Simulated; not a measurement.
# BGeCl (singlet): correlated methods under varied settings, part 2 of 2

Gaussian basis; the settings change from run to run.

### 6 MP2 on RHF/cc-pVDZ

in.yaml reads:

```yaml
crystal:
  periodic: [false, false, false]
  atoms:
    - {symbol: Cl, position_ang: [0.000000, 0.000000, -1.778800]}
    - {symbol: B, position_ang: [0.000000, 0.000000, -0.086600]}
    - {symbol: Ge, position_ang: [0.000000, 0.000000, 1.865400]}
basis:
  gaussian: {orbitals: cc-pVDZ}
magnetization: {spin_polarized: false}
correlation: {method: mp2, electrons: all}
output: {forces: true}
```

Started as:

```sh
$ dft run in.yaml --threads 1 --pin off --events-out ev --progress --plain --max-ram 2393MiB
```

What it wrote:

```text
Functional definition: HF
  name "HF"
  cite "Fock, Z. Phys. 61, 126 (1930) doi:10.1007/BF01340294"
  parent pbe
  exchange = exact_x
  correlation = 0
656 factors; integrals over basis functions are off by at most 9.9e-4 eV
mean field evaluation 1: about -69645.5211 eV, gradient 1.1e1 eV
mean field evaluation 2: about -69645.5829 eV, gradient 1.1e1 eV
mean field evaluation 4: about -69646.2502 eV, gradient 2.0e0 eV
mean field evaluation 8: about -69646.2864 eV, gradient 2.4e-1 eV
mean field evaluation 16: about -69645.8201 eV, gradient 8.0e0 eV
mean field -69646.28748737 eV, -2559.4538572116 hartree, gradient 1.4e-6 eV, S^2 0.000000; 2 other end points of the search recorded, 0 dependent functions left out; unrestricted orbitals would lower it
mean field evaluation 32: about -69646.1872 eV, gradient 1.1e1 eV
reference -69646.28748737 eV, -2559.4538572116 hartree; 27, 27 occupied and 32, 32 virtual orbitals, 656 factors
second order -8.37190056 eV of doubles, -0.00000000 eV of singles
the calculation of the forces begins
Total energy: -69654.65938793 eV, -2559.7615188826 hartree
Atom 0 at     0.000000     0.000000    -1.778800 Å, force    -0.000000     0.000000    -0.494465 eV/Å
Atom 1 at     0.000000     0.000000    -0.086600 Å, force     0.000000    -0.000000    -0.136651 eV/Å
Atom 2 at     0.000000     0.000000     1.865400 Å, force    -0.000000     0.000000     0.631116 eV/Å
Dipole moment:    -0.000000     0.000000    -0.217656 e Å
```

It took 6 s on 1 thread of AMD EPYC, shared host.

### 7 NEVPT2(10,6)/cc-pVDZ

in.yaml reads:

```yaml
crystal:
  periodic: [false, false, false]
  atoms:
    - {symbol: Cl, position_ang: [0.000000, 0.000000, -1.778800]}
    - {symbol: B, position_ang: [0.000000, 0.000000, -0.086600]}
    - {symbol: Ge, position_ang: [0.000000, 0.000000, 1.865400]}
basis:
  gaussian: {orbitals: cc-pVDZ, point_charges: [{charge: -0.50, position_ang: [2.786, -0.712, -0.697]}]}
correlation: {method: sc_nevpt2, electrons: outside_noble_gas, active_space: {window: {electrons: 10, orbitals: 6}}}
scf: {lower_state_search: off}
```

Same command.

What it wrote:

```text
Functional definition: HF
  name "HF"
  cite "Fock, Z. Phys. 61, 126 (1930) doi:10.1007/BF01340294"
  parent pbe
  exchange = exact_x
  correlation = 0
these checks for a lower state are left out or cut short: stability, starts, cluster_reference, orbital_swaps, neighbouring_geometries, increment
656 factors; integrals over basis functions are off by at most 9.9e-4 eV
mean field evaluation 1: about -69645.7487 eV, gradient 1.2e1 eV
mean field evaluation 2: about -69645.8057 eV, gradient 1.2e1 eV
mean field evaluation 4: about -69646.5565 eV, gradient 2.0e0 eV
mean field evaluation 8: about -69646.5972 eV, gradient 2.4e-1 eV
mean field -69646.59821293 eV, -2559.4652761654 hartree, gradient 1.4e-6 eV, S^2 0.000000; 0 other end points of the search recorded, 0 dependent functions left out
reference -69646.59821293 eV, -2559.4652761654 hartree; 27, 27 occupied and 32, 32 virtual orbitals, 656 factors
state -69647.18876831 eV, -2559.4869786752 hartree
state -69647.18876831 eV, -2559.4869786752 hartree; corrected -69653.47864710 eV, -2559.7181274574 hartree
WARN: 1 active orbitals are nearly empty or full. The corrections depend on them more than the energy does, and are more stable in an active space without them
Total energy: -69653.47864710 eV, -2559.7181274574 hartree
Checks for a lower state left out: stability, starts, cluster_reference, orbital_swaps, neighbouring_geometries, increment
```

It took 11 s on 1 thread of AMD EPYC, shared host.

From the report: 36 determinants; active occupations 2.00, 2.00, 2.00, 1.99, 1.91, 0.10. The report marks this result as in doubt.

### 8 BCCD on RHF/def2-SVPD

in.yaml reads:

```yaml
crystal:
  periodic: [false, false, false]
  atoms:
    - {symbol: Cl, position_ang: [0.000000, 0.000000, -1.778800]}
    - {symbol: B, position_ang: [0.000000, 0.000000, -0.086600]}
    - {symbol: Ge, position_ang: [0.000000, 0.000000, 1.865400]}
basis:
  gaussian: {orbitals: def2-SVPD}
magnetization: {spin_polarized: false}
correlation: {method: bccd, electrons: outside_noble_gas}
accuracy: high
```

Launched as before.

What it wrote:

```text
Functional definition: HF
  name "HF"
  cite "Fock, Z. Phys. 61, 126 (1930) doi:10.1007/BF01340294"
  parent pbe
  exchange = exact_x
  correlation = 0
1434 factors; integrals over basis functions are off by at most 4.4e-9 eV
mean field evaluation 1: about -69634.5013 eV, gradient 1.1e1 eV
mean field evaluation 2: about -69634.6828 eV, gradient 1.1e1 eV
mean field evaluation 4: about -69635.4057 eV, gradient 2.1e0 eV
mean field evaluation 8: about -69635.4482 eV, gradient 2.9e-1 eV
mean field evaluation 16: about -69635.4495 eV, gradient 1.5e-6 eV
mean field evaluation 32: about -69635.4383 eV, gradient 5.8e-1 eV
mean field evaluation 64: about -69635.4495 eV, gradient 5.2e-8 eV
mean field evaluation 96: about -69635.4494 eV, gradient 4.4e-2 eV
mean field -69635.44945861 eV, -2559.0555670010 hartree, gradient 5.2e-8 eV, S^2 0.000000; 3 other end points of the search recorded, 0 dependent functions left out; unrestricted orbitals would lower it
20 core orbitals not correlated: weight in the atoms' cores, before any rotation towards them, 1.000 or more for the frozen orbitals, at most 0.000 for the correlated occupied ones
reference -69635.44945861 eV, -2559.0555670010 hartree; 7, 7 occupied and 58, 58 virtual orbitals, 1434 factors
second order -7.81498804 eV of doubles, -0.00000000 eV of singles
cycle   1  -8.40732482 eV  change   -5.9e-1 eV  update   9.5e-2
cycle   2  -8.68409981 eV  change   -2.8e-1 eV  update   3.8e-2
cycle   3  -8.76737199 eV  change   -8.3e-2 eV  update   2.3e-2
cycle   4  -8.76202126 eV  change    5.4e-3 eV  update   8.4e-3
cycle   5  -8.76160292 eV  change    4.2e-4 eV  update   4.6e-3
cycle   6  -8.76271497 eV  change   -1.1e-3 eV  update   3.0e-3
cycle   7  -8.76325616 eV  change   -5.4e-4 eV  update   1.8e-3
cycle   8  -8.76406621 eV  change   -8.1e-4 eV  update   8.5e-4
cycle   9  -8.76424218 eV  change   -1.8e-4 eV  update   3.0e-4
cycle  10  -8.76412068 eV  change    1.2e-4 eV  update   1.1e-4
cycle  11  -8.76416071 eV  change   -4.0e-5 eV  update   4.3e-5
cycle  12  -8.76417123 eV  change   -1.1e-5 eV  update   1.5e-5
cycle  13  -8.76418101 eV  change   -9.8e-6 eV  update   6.3e-6
cycle  14  -8.76418349 eV  change   -2.5e-6 eV  update   2.2e-6
cycle  15  -8.76418233 eV  change    1.2e-6 eV  update   8.8e-7
cycle  16  -8.76418148 eV  change    8.5e-7 eV  update   3.6e-7
cycle  17  -8.76418122 eV  change    2.5e-7 eV  update   2.0e-7
cycle  18  -8.76418116 eV  change    6.0e-8 eV  update   1.0e-7
cycle  19  -8.76418119 eV  change   -2.3e-8 eV  update   6.8e-8
cycle  20  -8.76418124 eV  change   -5.0e-8 eV  update   3.7e-8
cycle  21  -8.76418111 eV  change    1.3e-7 eV  update   1.7e-7
cycle  22  -8.76418107 eV  change    4.0e-8 eV  update   7.1e-8
cycle  23  -8.76418106 eV  change   9.5e-10 eV  update   3.0e-8
cycle  24  -8.76418106 eV  change   1.8e-10 eV  update   1.7e-8
cycle  25  -8.76418106 eV  change    5.8e-9 eV  update   9.4e-9
cycle  26  -8.76418106 eV  change    1.2e-9 eV  update   3.8e-9
cycle  27  -8.76418106 eV  change   -1.0e-9 eV  update   1.6e-9
cycle  28  -8.76418106 eV  change   -1.3e-9 eV  update  8.1e-10
Total energy: -69644.21363967 eV, -2559.3776447144 hartree
```

It took 23 s on 1 thread of AMD EPYC, shared host; peak memory 0.36 GiB.

From the report: correlation -8.7642 eV; largest double amplitude 0.13.

### 9 CASSCF(4,4)/cc-pVDZ

Edit in.yaml of step 8 so:

```diff
@@ -7,5 +7,5 @@
 basis:
-  gaussian: {orbitals: def2-SVPD}
-magnetization: {spin_polarized: false}
-correlation: {method: bccd, electrons: outside_noble_gas}
+  gaussian: {orbitals: cc-pVDZ}
+correlation: {active_space: {window: {electrons: 4, orbitals: 4}}}
 accuracy: high
+output: {forces: true}
```

Launched as before.

What it wrote:

```text
Functional definition: HF
  name "HF"
  cite "Fock, Z. Phys. 61, 126 (1930) doi:10.1007/BF01340294"
  parent pbe
  exchange = exact_x
  correlation = 0
1156 factors; integrals over basis functions are off by at most 4.4e-9 eV
mean field evaluation 1: about -69645.3828 eV, gradient 1.0e1 eV
mean field evaluation 2: about -69645.5552 eV, gradient 1.1e1 eV
mean field evaluation 4: about -69646.2453 eV, gradient 2.0e0 eV
mean field evaluation 8: about -69646.2864 eV, gradient 2.4e-1 eV
mean field evaluation 16: about -69646.2875 eV, gradient 1.6e-8 eV
mean field evaluation 32: about -69645.8121 eV, gradient 8.0e0 eV
mean field -69646.28753706 eV, -2559.4538590378 hartree, gradient 2.3e-8 eV, S^2 0.000000; 2 other end points of the search recorded, 0 dependent functions left out
reference -69646.28753706 eV, -2559.4538590378 hartree; 27, 27 occupied and 32, 32 virtual orbitals, 1156 factors
state -69647.43038540 eV, -2559.4958579396 hartree
the calculation of the forces begins
Total energy: -69647.43038540 eV, -2559.4958579396 hartree
Atom 0 at     0.000000     0.000000    -1.778800 Å, force    -0.000000    -0.000000    -0.874497 eV/Å
Atom 1 at     0.000000     0.000000    -0.086600 Å, force     0.000000     0.000000    -0.296545 eV/Å
Atom 2 at     0.000000     0.000000     1.865400 Å, force    -0.000000    -0.000000     1.171042 eV/Å
Dipole moment:    -0.000000    -0.000000    -0.119309 e Å
```

Wall time 26 s (1 thread of AMD EPYC, shared host).

From the report: 36 determinants; active occupations 1.97, 1.91, 0.09, 0.03.

### 10 All runs side by side

 † marks a result that the program doubts.

| level | correlated | functions | energy (eV) | time |
| --- | --- | --- | --- | --- |
| CCSD(T) on RHF/6-31G* | valence | 69 | -69651.6182 | 22 s |
| CCSD on RHF/def2-SVPD (relativity set) | outside noble gas | 85 | -70144.6674 | 3.8 s |
| CCSD(T) on RHF/cc-pVDZ | outside noble gas | 59 | -69654.9986 | 9.5 s |
| HF/def2-SVP |  | 64 | -69635.2728 | 2.1 s |
| MP2 on RHF/cc-pVDZ | all | 59 | -69654.6594 | 6 s |
| NEVPT2(10,6)/cc-pVDZ (beside a point charge) † | outside noble gas | 59 | -69653.4786 | 11 s |
| BCCD on RHF/def2-SVPD | outside noble gas | 85 | -69644.2136 | 23 s |
| CASSCF(4,4)/cc-pVDZ |  | 59 | -69647.4304 | 26 s |

### 11 What came out

This closing draws on all 2 parts.

| quantity | value |
| --- | --- |
| runs | 8 |
| quickest | HF/def2-SVP, 2.1 s |
| slowest | CASSCF(4,4)/cc-pVDZ, 26 s |

Total energies in different bases, with other cores or another treatment of relativity can't be set against each other. CASSCF(4,4)/cc-pVDZ took 12 times as long as HF/def2-SVP; the jobs differ in more than the method.
